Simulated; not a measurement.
# Ge7I: a trial structure relaxed, part 3 of 4

Where does this trial cell of Ge7I go when cell and atoms are let free?

DFT PBE, scalar-relativistic, plane waves, PAW. The steps go on from the part before.

## (4) Full relaxation

The end of the coarse run is made exact in the group found at a tolerance of 0.06 Å and reduced to its primitive cell.

input.yaml reads:

```yaml
crystal:
  lattice:
    - [6.7573969295, 0.0, 0.0]
    - [-3.3786984648, 5.8520774044, 0.0]
    - [0.0, 0.0, 4.6079565496]
  atoms:
    - { symbol: Ge, position: [0.5231906576, 0.0463813151, 0.0] }
    - { symbol: Ge, position: [0.5231906576, 0.4768093424, 0.0] }
    - { symbol: Ge, position: [0.9536186849, 0.4768093424, 0.0] }
    - { symbol: Ge, position: [0.3904340657, 0.1952170328, 0.5] }
    - { symbol: Ge, position: [0.8047829672, 0.1952170328, 0.5] }
    - { symbol: Ge, position: [0.8047829672, 0.6095659343, 0.5] }
    - { symbol: Ge, position: [0.3333333333, 0.6666666667, 0.5] }
    - { symbol: I, position: [0.0, 0.0, 0.0] }
basis:
  ecutwfc: 420
kpoints:
  mp_grid: { grid: [6, 6, 8] }
hamiltonian:
  xc: pbe
scf:
  occupations: { method: gaussian, width: 0.1 }
output:
  forces: true
  stress: true
  eigenvalues: true
relax:
  adjacent_minimum: "off"
  f_tol: 0.01
  max_steps: 80
  cell: { stress_tol: 0.05 }
```

Launch:

```console
> dft run input.yaml --threads 1 --pin off --max-ram 2560MiB --backend cpu --events-out ev --progress --plain --runs-dir out
```

Log:

```text
Warning: RAYON_NUM_THREADS=1 ignored (pool sized by the plan → 1); use --threads N
[... 9 set-up lines as earlier in the session ...]
Crystal: 8 atoms, lattice volume = 182.221 Å³
Basis set: ecut = 420 eV, 3579 PW (Γ), exchange–correlation on 96×96×64 points (8 copies of the dense FFT grid, shifted against one another)
Bands: 69, of which v1, the nominal top of the filled ones, is band 58 counted from 1 (57 counted from 0)
[... 1 set-up line as earlier in the session ...]
Space group: P-6m2 (ITA 187), of the structure as read, at distance tolerance 5.7e-5 Å
k-points: 35 of 288 (time reversal used)
[... 8 set-up lines as earlier in the session ...]
SCF iter   1: F=—  HF=-37574.143841 eV  |F-HF|=—  |Δ(HF+E_count)|=         —  Δρ=2.32e-3  dr2=1.12e-2  ethr=1.77e-3  ⟨swp⟩=6.8  Hψ=8887  notcnv=0  defer=2
preconditioner: auto → Kerker (q_TF=auto, 2.527 Å⁻¹)  [metal: Δε(μ)=0.015 eV  Ē_g=20.912 eV  σ=0.100 eV  W_gap=0.08  n_scr=44 (ndim 8)  ℏωp=28.2 eV  f_vac=0.000  D(μ)=4.05/eV (n_scr^D=26)]
SCF iter   2: F=—  HF=-37574.140620 eV  |F-HF|=—  |Δ(HF+E_count)|=   3.22e-3  Δρ=1.39e-3  dr2=4.66e-3  ethr=9.75e-6  ⟨swp⟩=2.0  Hψ=4255  notcnv=0  defer=2
SCF iter   3: F=—  HF=-37574.141034 eV  |F-HF|=—  |Δ(HF+E_count)|=   4.14e-4  Δρ=6.16e-4  dr2=4.97e-4  ethr=4.06e-6  ⟨swp⟩=2.0  Hψ=4093  notcnv=0  defer=2
SCF iter   4: F=—  HF=-37574.140484 eV  |F-HF|=—  |Δ(HF+E_count)|=   5.51e-4  Δρ=2.10e-4  dr2=8.63e-5  ethr=4.32e-7  ⟨swp⟩=2.0  Hψ=4266  notcnv=0  defer=2
SCF iter   5: F=—  HF=-37574.140551 eV  |F-HF|=—  |Δ(HF+E_count)|=   6.71e-5  Δρ=7.28e-5  dr2=1.69e-5  ethr=7.50e-8  ⟨swp⟩=2.0  Hψ=4262  notcnv=0  defer=2
SCF iter   6: F=—  HF=-37574.140552 eV  |F-HF|=—  |Δ(HF+E_count)|=   1.13e-6  Δρ=3.97e-5  dr2=2.68e-6  ethr=1.47e-8  ⟨swp⟩=2.0  Hψ=4091  notcnv=0  defer=2
SCF iter   7: F=—  HF=-37574.140551 eV  |F-HF|=—  |Δ(HF+E_count)|=   9.27e-7  Δρ=1.84e-5  dr2=5.48e-7  ethr=2.33e-9  ⟨swp⟩=2.0  Hψ=4093  notcnv=0  defer=2
SCF iter   8: F=-37574.140551 eV  HF=-37574.140551 eV  |F-HF|=5.93e-8  |Δ(HF+E_count)|=   2.13e-7  Δρ=4.96e-6  dr2=6.84e-8  ethr=8.70e-11  ⟨swp⟩=7.7  Hψ=11810  notcnv=0
SCF 1 converged in 8 iterations: F = -37574.140551 eV  dr2 = 6.84e-8
relax step   1: F+E_penalty+E_count = -37574.14055079 eV  Δ(F+E_penalty+E_count) = +0.000e0 eV  max|allowed force component| = 1.107e-1 eV/Å  Δτ_max = 0.0000 Å  P = +0.245 GPa  Ω = 182.221 Å³  (8 SCF iters, dr2 threshold 1.00e-7 eV, accepted)
Crystal: 8 atoms, lattice volume = 182.068 Å³
Basis set: ecut = 420 eV, 3567 PW (Γ), exchange–correlation on 96×96×64 points (8 copies of the dense FFT grid, shifted against one another)
[... 2 set-up lines as earlier in the session ...]
iter 1 solved again at ethr=1.26e-5 eV; its pass at ethr=3.10e-3 eV (dr2=1.45e-2 eV) is discarded
SCF iter   1: F=—  HF=-37574.154969 eV  |F-HF|=—  |Δ(HF+E_count)|=         —  Δρ=1.46e-3  dr2=1.42e-2  ethr=1.26e-5  ⟨swp⟩=1.3  Hψ=10705  notcnv=0
preconditioner: auto → Kerker (q_TF=auto, 2.527 Å⁻¹)  [metal: Δε(μ)=0.045 eV  Ē_g=20.892 eV  σ=0.100 eV  W_gap=0.25  n_scr=44 (ndim 8)  ℏωp=28.2 eV  f_vac=0.000  D(μ)=3.88/eV (n_scr^D=26)]
SCF iter   2: F=—  HF=-37574.153263 eV  |F-HF|=—  |Δ(HF+E_count)|=   1.71e-3  Δρ=8.06e-4  dr2=4.99e-3  ethr=1.23e-5  ⟨swp⟩=1.0  Hψ=2415  notcnv=0
SCF iter   3: F=—  HF=-37574.152358 eV  |F-HF|=—  |Δ(HF+E_count)|=   9.05e-4  Δρ=2.29e-4  dr2=1.84e-4  ethr=4.34e-6  ⟨swp⟩=2.1  Hψ=2778  notcnv=0
SCF iter   4: F=—  HF=-37574.152396 eV  |F-HF|=—  |Δ(HF+E_count)|=   3.72e-5  Δρ=1.15e-4  dr2=5.31e-5  ethr=1.60e-7  ⟨swp⟩=2.0  Hψ=4227  notcnv=0
SCF iter   5: F=—  HF=-37574.152385 eV  |F-HF|=—  |Δ(HF+E_count)|=   1.12e-5  Δρ=3.79e-5  dr2=5.88e-6  ethr=4.62e-8  ⟨swp⟩=2.0  Hψ=4249  notcnv=0
SCF iter   6: F=-37574.152384 eV  HF=-37574.152384 eV  |F-HF|=6.89e-8  |Δ(HF+E_count)|=   2.28e-7  Δρ=1.34e-5  dr2=4.88e-7  ethr=6.96e-10  ⟨swp⟩=4.7  Hψ=10873  notcnv=0
SCF 2 converged in 6 iterations: F = -37574.152384 eV  dr2 = 4.88e-7
relax step   2: F+E_penalty+E_count = -37574.15238425 eV  Δ(F+E_penalty+E_count) = -1.183e-2 eV  max|allowed force component| = 2.600e-2 eV/Å  Δτ_max = 0.0223 Å  P = -0.210 GPa  Ω = 182.068 Å³  energy of the carried Pulay correction = +2.568e-5 eV  (6 SCF iters, dr2 threshold 8.00e-7 eV, accepted)
Crystal: 8 atoms, lattice volume = 180.225 Å³
Basis set: ecut = 420 eV, 3543 PW (Γ), exchange–correlation on 96×96×64 points (8 copies of the dense FFT grid, shifted against one another)
iter 1 solved again at ethr=1.27e-5 eV; its pass at ethr=3.10e-3 eV (dr2=1.46e-2 eV) is discarded
SCF iter   1: F=—  HF=-37574.164140 eV  |F-HF|=—  |Δ(HF+E_count)|=         —  Δρ=1.50e-3  dr2=1.46e-2  ethr=1.27e-5  ⟨swp⟩=1.4  Hψ=12476  notcnv=0
preconditioner: auto → Kerker (q_TF=auto, 2.531 Å⁻¹)  [metal: Δε(μ)=0.034 eV  Ē_g=20.904 eV  σ=0.100 eV  W_gap=0.19  n_scr=44 (ndim 8)  ℏωp=28.3 eV  f_vac=0.000  D(μ)=3.39/eV (n_scr^D=20)]
SCF iter   2: F=—  HF=-37574.162147 eV  |F-HF|=—  |Δ(HF+E_count)|=   1.99e-3  Δρ=8.51e-4  dr2=5.14e-3  ethr=1.27e-5  ⟨swp⟩=1.0  Hψ=2415  notcnv=0
SCF iter   3: F=—  HF=-37574.161083 eV  |F-HF|=—  |Δ(HF+E_count)|=   1.06e-3  Δρ=2.19e-4  dr2=1.28e-4  ethr=4.47e-6  ⟨swp⟩=2.0  Hψ=2733  notcnv=0
SCF iter   4: F=—  HF=-37574.161148 eV  |F-HF|=—  |Δ(HF+E_count)|=   6.52e-5  Δρ=1.16e-4  dr2=3.51e-5  ethr=1.12e-7  ⟨swp⟩=2.0  Hψ=4294  notcnv=0
SCF iter   5: F=—  HF=-37574.161144 eV  |F-HF|=—  |Δ(HF+E_count)|=   3.72e-6  Δρ=4.16e-5  dr2=5.55e-6  ethr=3.06e-8  ⟨swp⟩=2.0  Hψ=4217  notcnv=0
SCF iter   6: F=—  HF=-37574.161143 eV  |F-HF|=—  |Δ(HF+E_count)|=   9.50e-7  Δρ=1.45e-5  dr2=6.13e-7  ethr=4.83e-9  ⟨swp⟩=2.0  Hψ=4422  notcnv=0
SCF iter   7: F=-37574.161144 eV  HF=-37574.161144 eV  |F-HF|=2.08e-8  |Δ(HF+E_count)|=   1.44e-7  Δρ=4.24e-6  dr2=4.29e-8  ethr=3.41e-10  ⟨swp⟩=6.0  Hψ=9845  notcnv=0
SCF 3 converged in 7 iterations: F = -37574.161144 eV  dr2 = 4.29e-8
relax step   3: F+E_penalty+E_count = -37574.16114361 eV  Δ(F+E_penalty+E_count) = -8.759e-3 eV  max|allowed force component| = 5.803e-2 eV/Å  Δτ_max = 0.0224 Å  P = -0.052 GPa  Ω = 180.225 Å³  energy of the carried Pulay correction = +3.369e-4 eV  (7 SCF iters, dr2 threshold 3.93e-7 eV, accepted)
[... from here on, the SCF cycles and remarks between the steps are left out ...]
relax step   4: F+E_penalty+E_count = -37574.20876025 eV  Δ(F+E_penalty+E_count) = -4.762e-2 eV  max|allowed force component| = 3.428e-2 eV/Å  Δτ_max = 0.0736 Å  P = +0.554 GPa  Ω = 176.183 Å³  energy of the carried Pulay correction = +1.030e-3 eV  (8 SCF iters, dr2 threshold 2.51e-7 eV, accepted)
relax step   5: F+E_penalty+E_count = -37574.26325652 eV  Δ(F+E_penalty+E_count) = -5.450e-2 eV  max|allowed force component| = 1.846e-1 eV/Å  Δτ_max = 0.0831 Å  P = +0.869 GPa  Ω = 173.083 Å³  energy of the carried Pulay correction = +1.573e-3 eV  (7 SCF iters, dr2 threshold 8.00e-7 eV, accepted)
relax step   6: F+E_penalty+E_count = -37574.29268562 eV  Δ(F+E_penalty+E_count) = -2.943e-2 eV  max|allowed force component| = 9.842e-2 eV/Å  Δτ_max = 0.0946 Å  P = -0.221 GPa  Ω = 175.180 Å³  energy of the carried Pulay correction = +1.205e-3 eV  (7 SCF iters, dr2 threshold 8.00e-7 eV, accepted)
relax step   7: F+E_penalty+E_count = -37574.22448621 eV  Δ(F+E_penalty+E_count) = +6.820e-2 eV  max|allowed force component| = 3.700e-1 eV/Å  Δτ_max = 0.1952 Å  P = +0.310 GPa  Ω = 175.091 Å³  energy of the carried Pulay correction = +1.221e-3 eV  (8 SCF iters, dr2 threshold 6.05e-7 eV, rejected (line search))
relax step   8: F+E_penalty+E_count = -37574.30523102 eV  Δ(F+E_penalty+E_count) = -1.255e-2 eV  max|allowed force component| = 9.751e-2 eV/Å  Δτ_max = 0.0439 Å  P = -0.244 GPa  Ω = 175.484 Å³  energy of the carried Pulay correction = +1.152e-3 eV  (12 SCF iters, accepted)
relax step   9: F+E_penalty+E_count = -37574.31749231 eV  Δ(F+E_penalty+E_count) = -1.226e-2 eV  max|allowed force component| = 7.913e-2 eV/Å  Δτ_max = 0.0443 Å  P = -0.209 GPa  Ω = 175.857 Å³  energy of the carried Pulay correction = +1.087e-3 eV  (6 SCF iters, dr2 threshold 5.94e-7 eV, accepted)
relax step  10: F+E_penalty+E_count = -37574.30875299 eV  Δ(F+E_penalty+E_count) = +8.739e-3 eV  max|allowed force component| = 3.082e-1 eV/Å  Δτ_max = 0.1488 Å  P = +0.398 GPa  Ω = 177.435 Å³  energy of the carried Pulay correction = +8.140e-4 eV  (8 SCF iters, dr2 threshold 4.81e-7 eV, rejected (line search))
relax step  11: F+E_penalty+E_count = -37574.33663918 eV  Δ(F+E_penalty+E_count) = -1.915e-2 eV  max|allowed force component| = 3.090e-2 eV/Å  Δτ_max = 0.0551 Å  P = +0.035 GPa  Ω = 176.299 Å³  energy of the carried Pulay correction = +1.010e-3 eV  (12 SCF iters, accepted)
relax step  12: F+E_penalty+E_count = -37574.33755523 eV  Δ(F+E_penalty+E_count) = -9.161e-4 eV  max|allowed force component| = 1.247e-2 eV/Å  Δτ_max = 0.0204 Å  P = -0.233 GPa  Ω = 177.988 Å³  energy of the carried Pulay correction = +7.189e-4 eV  (7 SCF iters, dr2 threshold 5.97e-8 eV, accepted)
relax step  13: F+E_penalty+E_count = -37574.33798525 eV  Δ(F+E_penalty+E_count) = -4.300e-4 eV  max|allowed force component| = 1.855e-2 eV/Å  Δτ_max = 0.0116 Å  P = +0.133 GPa  Ω = 176.802 Å³  energy of the carried Pulay correction = +9.232e-4 eV  (6 SCF iters, dr2 threshold 2.56e-7 eV, accepted)
relax step  14: F+E_penalty+E_count = -37574.33849040 eV  Δ(F+E_penalty+E_count) = -5.052e-4 eV  max|allowed force component| = 1.328e-2 eV/Å  Δτ_max = 0.0084 Å  P = -0.000 GPa  Ω = 177.219 Å³  energy of the carried Pulay correction = +8.512e-4 eV  (6 SCF iters, dr2 threshold 1.40e-7 eV, accepted)
relax step  15: F+E_penalty+E_count = -37574.33855236 eV  Δ(F+E_penalty+E_count) = -6.196e-5 eV  max|allowed force component| = 5.186e-4 eV/Å  Δτ_max = 0.0023 Å  P = -0.002 GPa  Ω = 177.143 Å³  energy of the carried Pulay correction = +8.644e-4 eV  (6 SCF iters, dr2 threshold 1.10e-8 eV, accepted)
relax step  16: F+E_penalty+E_count = -37574.33940592 eV  Δ(F+E_penalty+E_count) = -8.536e-4 eV  max|allowed force component| = 3.571e-4 eV/Å  Δτ_max = 0.0000 Å  P = +0.032 GPa  Ω = 177.143 Å³  stress off target by 9.30e-2 GPa  SCF on the basis re-selected at this cell (its energy is not comparable with the rows above)  (8 SCF iters)
relax step  17: F+E_penalty+E_count = -37574.33949526 eV  Δ(F+E_penalty+E_count) = -8.934e-5 eV  max|allowed force component| = 9.399e-4 eV/Å  Δτ_max = 0.0012 Å  P = +0.005 GPa  Ω = 177.201 Å³  energy of the carried Pulay correction = -9.550e-6 eV  (5 SCF iters, dr2 threshold 2.16e-8 eV, accepted)
iter 1 solved again at ethr=9.47e-8 eV; its pass at ethr=3.10e-3 eV (dr2=1.09e-4 eV) is discarded
SCF iter   1: F=—  HF=-37574.339437 eV  |F-HF|=—  |Δ(HF+E_count)|=         —  Δρ=3.45e-5  dr2=5.46e-8  ethr=9.47e-8  ⟨swp⟩=3.1  Hψ=15842  notcnv=0
SCF iter   2: F=—  HF=-37574.339492 eV  |F-HF|=—  |Δ(HF+E_count)|=   5.50e-5  Δρ=1.75e-5  dr2=1.68e-8  ethr=4.74e-11  ⟨swp⟩=2.1  Hψ=4437  notcnv=0
SCF iter   3: F=—  HF=-37574.339495 eV  |F-HF|=—  |Δ(HF+E_count)|=   3.58e-6  Δρ=3.45e-6  dr2=2.95e-9  ethr=1.46e-11  ⟨swp⟩=2.0  Hψ=3056  notcnv=0
SCF iter   4: F=—  HF=-37574.339496 eV  |F-HF|=—  |Δ(HF+E_count)|=   1.32e-7  Δρ=7.09e-7  dr2=9.32e-10  ethr=2.57e-12  ⟨swp⟩=2.0  Hψ=3504  notcnv=0
SCF iter   5: F=-37574.339496 eV  HF=-37574.339496 eV  |F-HF|=4.37e-11  |Δ(HF+E_count)|=   3.78e-9  Δρ=1.84e-7  dr2=7.67e-11  ethr=1.00e-12  ⟨swp⟩=4.1  Hψ=10541  notcnv=0
SCF 18 converged in 5 iterations: F = -37574.339496 eV  dr2 = 7.67e-11
relax step  18: F+E_penalty+E_count = -37574.33949552 eV  Δ(F+E_penalty+E_count) = -2.557e-7 eV  max|allowed force component| = 9.334e-4 eV/Å  Δτ_max = 0.0000 Å  P = +0.005 GPa  Ω = 177.201 Å³  stress off target by 1.19e-2 GPa  SCF on the basis re-selected at this cell (its energy is not comparable with the rows above)  (5 SCF iters)
basis re-selected at this cell: Δ(F+E_penalty+E_count) = -2.557e-7 eV, ΔP = +0.000 GPa vs the last step (what re-selecting the basis moved, of the pressure what is left beyond the Pulay correction that the steps carried, after the strain that the cell walked since its last selection, with what the two solves' SCF thresholds leave and, on support functions, any second-order correction that the steps lacked; it is no measure of the basis error at this ecutwfc). This SCF's stress stands 1.19e-2 GPa from its target on what of the cell is left free (relax.cell.stress_tol is 5.00e-2 GPa) and its largest allowed force component is 9.33e-4 eV/Å (relax.f_tol is 1.00e-2 eV/Å): within both
SCF converged after 5 iterations
Free energy (F): -37574.339496 eV
Harris-Foulkes:  -37574.339496 eV  (|F-HF|=4.37e-11)
Internal energy: -37574.322813 eV  (E = F + TS)
E sigma→0 (E₀):  -37574.331154 eV
Entropy (-TS):   -0.016683 eV (-2.085 meV/atom)
Fermi energy:    9.787019 eV
--- Per-component energies (eV) ---
  E_band       = -1251.664199
  E_kinetic    = 955.121172
  E_local      = -17328.090967  (includes V_loc(G=0)·N_el)
  E_nonlocal   = 2808.401205
  E_hartree    = 7718.309553
  E_xc         = -654.922543
  E_vxc        = -576.775377  (∫ρ·V_xc dr)
  E_paw        = -18922.513457  (= ΣΔE_a)
  E_vpaw       = -2546.941797  (= ΣTr[D̂ρ^β])
  E_aug_tail   = 0.002133  (compensation charges beyond the density's cutoff)
  E_ewald      = -12150.629910
  E_smearing   = -0.016683  (= −TS)
  E_closure    = -0.000000  (closes the sum)
  Σ components = -37574.339496   (vs F -37574.339496, Δ=0.00e0)
--- Forces (eV/Å), atoms counted from 1 ---
  atom   1  Ge    -0.00000000     0.00093342     0.00000000
  atom   2  Ge     0.00080837    -0.00046671     0.00000000
  atom   3  Ge    -0.00080837    -0.00046671     0.00000000
  atom   4  Ge    -0.00052481    -0.00030300     0.00000000
  atom   5  Ge     0.00052481    -0.00030300     0.00000000
  atom   6  Ge    -0.00000000     0.00060600     0.00000000
  atom   7  Ge    -0.00000000    -0.00000000     0.00000000
  atom   8  I      0.00000000    -0.00000000     0.00000000
  max |Σ_I F_I| component: 1.04e-16 eV/Å
--- Stress (GPa, compression-positive) ---
        0.001620       0.000000       0.000000
        0.000000       0.001620       0.000000
        0.000000       0.000000       0.011874
  P = ⅓ Tr σ = 0.0050 GPa (0.050 kbar)
--- Band table (eV; the first three rows and the last of 35) ---
  k-point 0: bands = ["-36.3990", "-36.3990", "-36.3669", "-36.3669", "-36.3553", "-14.9658", "-14.9631", "-14.9631", "-14.9593", "-14.9593", "-14.9351", "-14.9351", "-14.9208", "-14.9125", "-14.9066", "-14.9066", "-14.9066", "-14.9057", "-14.9044", "-14.9044", "-14.8971", "-14.8827", "-14.8827", "-14.8812", "-14.8812", "-14.8598", "-14.8574", "-14.8547", "-14.8509", "-14.8509", "-14.8316", "-14.8316", "-14.8280", "-14.8280", "-14.8234", "-14.8129", "-14.8129", "-14.7726", "-14.7726", "-14.7494", "-4.4171", "-1.5478", "1.0856", "1.5717", "1.5717", "2.8275", "2.8275", "3.2675", "4.5406", "6.1792", "6.1792", "7.2108", "7.2740", "7.9346", "8.1075", "8.1075", "8.9954", "8.9954", "9.8176", "10.8615", "10.8615", "11.2216", "11.2216", "11.8793", "13.7002", "13.7002", "15.3371", "15.3371", "15.4507"]
  k-point 1: bands = ["-36.3990", "-36.3990", "-36.3669", "-36.3669", "-36.3553", "-14.9664", "-14.9631", "-14.9631", "-14.9588", "-14.9588", "-14.9353", "-14.9353", "-14.9245", "-14.9118", "-14.9074", "-14.9074", "-14.9064", "-14.9049", "-14.9033", "-14.9033", "-14.8927", "-14.8836", "-14.8836", "-14.8810", "-14.8810", "-14.8605", "-14.8602", "-14.8515", "-14.8501", "-14.8501", "-14.8333", "-14.8333", "-14.8273", "-14.8273", "-14.8247", "-14.8129", "-14.8129", "-14.7723", "-14.7723", "-14.7494", "-4.3843", "-1.5102", "0.9975", "1.6549", "1.6549", "2.7702", "2.8848", "2.8848", "5.1154", "5.7652", "5.7652", "6.5928", "7.3025", "7.5640", "7.5640", "8.3193", "9.6511", "9.6511", "10.5973", "10.8754", "10.8754", "11.8385", "11.8385", "11.9690", "13.6693", "13.6693", "15.3878", "15.3878", "15.5393"]
  k-point 2: bands = ["-36.3990", "-36.3990", "-36.3669", "-36.3669", "-36.3553", "-14.9674", "-14.9629", "-14.9629", "-14.9576", "-14.9576", "-14.9365", "-14.9365", "-14.9318", "-14.9101", "-14.9095", "-14.9095", "-14.9067", "-14.9005", "-14.9005", "-14.9003", "-14.8858", "-14.8852", "-14.8852", "-14.8795", "-14.8795", "-14.8634", "-14.8616", "-14.8509", "-14.8509", "-14.8480", "-14.8350", "-14.8350", "-14.8281", "-14.8264", "-14.8264", "-14.8127", "-14.8127", "-14.7717", "-14.7717", "-14.7494", "-4.3009", "-1.4062", "0.6672", "1.9003", "1.9003", "2.3529", "3.0224", "3.0224", "4.9916", "4.9916", "5.0954", "6.3670", "6.7415", "6.7415", "7.4100", "9.4575", "10.4384", "10.4384", "11.5019", "11.5019", "11.9606", "12.2342", "12.8090", "12.8090", "13.6651", "13.6651", "14.8483", "15.2813", "15.3172"]
  k-point 34: bands = ["-36.3990", "-36.3990", "-36.3669", "-36.3669", "-36.3553", "-14.9656", "-14.9603", "-14.9585", "-14.9556", "-14.9525", "-14.9336", "-14.9327", "-14.9286", "-14.9131", "-14.9109", "-14.9077", "-14.9035", "-14.9030", "-14.9002", "-14.8977", "-14.8817", "-14.8797", "-14.8767", "-14.8724", "-14.8699", "-14.8695", "-14.8663", "-14.8614", "-14.8518", "-14.8516", "-14.8503", "-14.8365", "-14.8327", "-14.8267", "-14.8263", "-14.8141", "-14.8133", "-14.7760", "-14.7740", "-14.7543", "-4.0507", "-0.4189", "-0.1797", "0.5930", "0.9193", "1.3884", "2.8088", "3.6300", "5.4559", "5.9959", "6.3068", "7.4751", "8.3892", "8.4760", "8.7289", "9.0573", "9.3989", "9.9621", "10.4391", "10.9593", "11.0876", "11.4184", "11.4719", "12.4488", "12.9298", "12.9357", "12.9809", "13.7823", "13.8749"]
--- Relaxed structure (16 steps of the walk, 14 accepted, 2 SCFs on fresh bases) ---
  F+E_penalty+E_count = -37574.33949552 eV   max|allowed force component| = 9.334e-4 eV/Å   (the final SCF, on the basis selected at the relaxed cell)
  cell:  # Å, volume = 177.2008 Å³
    - [6.4049978400648895, 2.7362079946117638e-11, 0.0]
    - [-3.2024989200561413, 5.546890840666973, 0.0]
    - [0.0, 0.0, 4.987663924391897]
  atoms:
    - { symbol: Ge, position: [0.48372053646842994, -0.032558927063140154, 0.0] }
    - { symbol: Ge, position: [0.48372053646842994, 0.5162794635315697, 0.0] }
    - { symbol: Ge, position: [1.0325589270631401, 0.5162794635315701, 0.0] }
    - { symbol: Ge, position: [0.385677140661844, 0.19283857033092197, 0.49999999999999994] }
    - { symbol: Ge, position: [0.8071614296690781, 0.19283857033092192, 0.49999999999999994] }
    - { symbol: Ge, position: [0.8071614296690779, 0.6143228593381558, 0.49999999999999994] }
    - { symbol: Ge, position: [0.33333333333333337, 0.6666666666666666, 0.49999999999999994] }
    - { symbol: I, position: [4.9933388493361264e-18, -8.702128638061051e-18, 0.0] }
```

Wall time 9.3 min (1 thread of Intel Xeon Platinum 8488C (Sapphire Rapids), shared host); peak memory 0.69 GiB.

Relaxation path:

```csv
step,energy from step 1 (eV/cell),largest force component (eV/Å),pressure (GPa),volume (Å³)
1,0.0000,0.1107,0.25,182.22
2,-0.0118,0.0260,-0.21,182.07
3,-0.0206,0.0580,-0.05,180.22
4,-0.0682,0.0343,0.55,176.18
5,-0.1227,0.1846,0.87,173.08
6,-0.1521,0.0984,-0.22,175.18
7,-0.0839,0.3700,0.31,175.09
8,-0.1647,0.0975,-0.24,175.48
9,-0.1769,0.0791,-0.21,175.86
10,-0.1682,0.3082,0.40,177.43
11,-0.1961,0.0309,0.03,176.30
12,-0.1970,0.0125,-0.23,177.99
13,-0.1974,0.0185,0.13,176.80
14,-0.1979,0.0133,0.00,177.22
15,-0.1980,0.0005,0.00,177.14
16,-0.1989,0.0004,0.03,177.14
17,-0.1989,0.0009,0.00,177.20
18,-0.1989,0.0009,0.01,177.20
```

Step 1 is the start. Steps 16, 18 each repeat the geometry before them on a plane-wave basis chosen anew, so the energy can jump there without any move. Steps 7, 10 were tried and not accepted.

|  | before | after | change |
| --- | --- | --- | --- |
| a (Å) | 6.757 | 6.405 | -5.2 % |
| b (Å) | 6.757 | 6.405 | -5.2 % |
| c (Å) | 4.608 | 4.988 | +8.2 % |
| volume (Å³/atom) | 22.78 | 22.15 | -2.8 % |
| shortest distance (Å) | 2.800 | 2.700 | -3.6 % |
| space group (0.01 Å) | P-6m2 | P-6m2 | same |

The run keeps the 12 symmetry operations of the start, so it could not have lowered the symmetry.

(Part 3 of 4 ends here.)
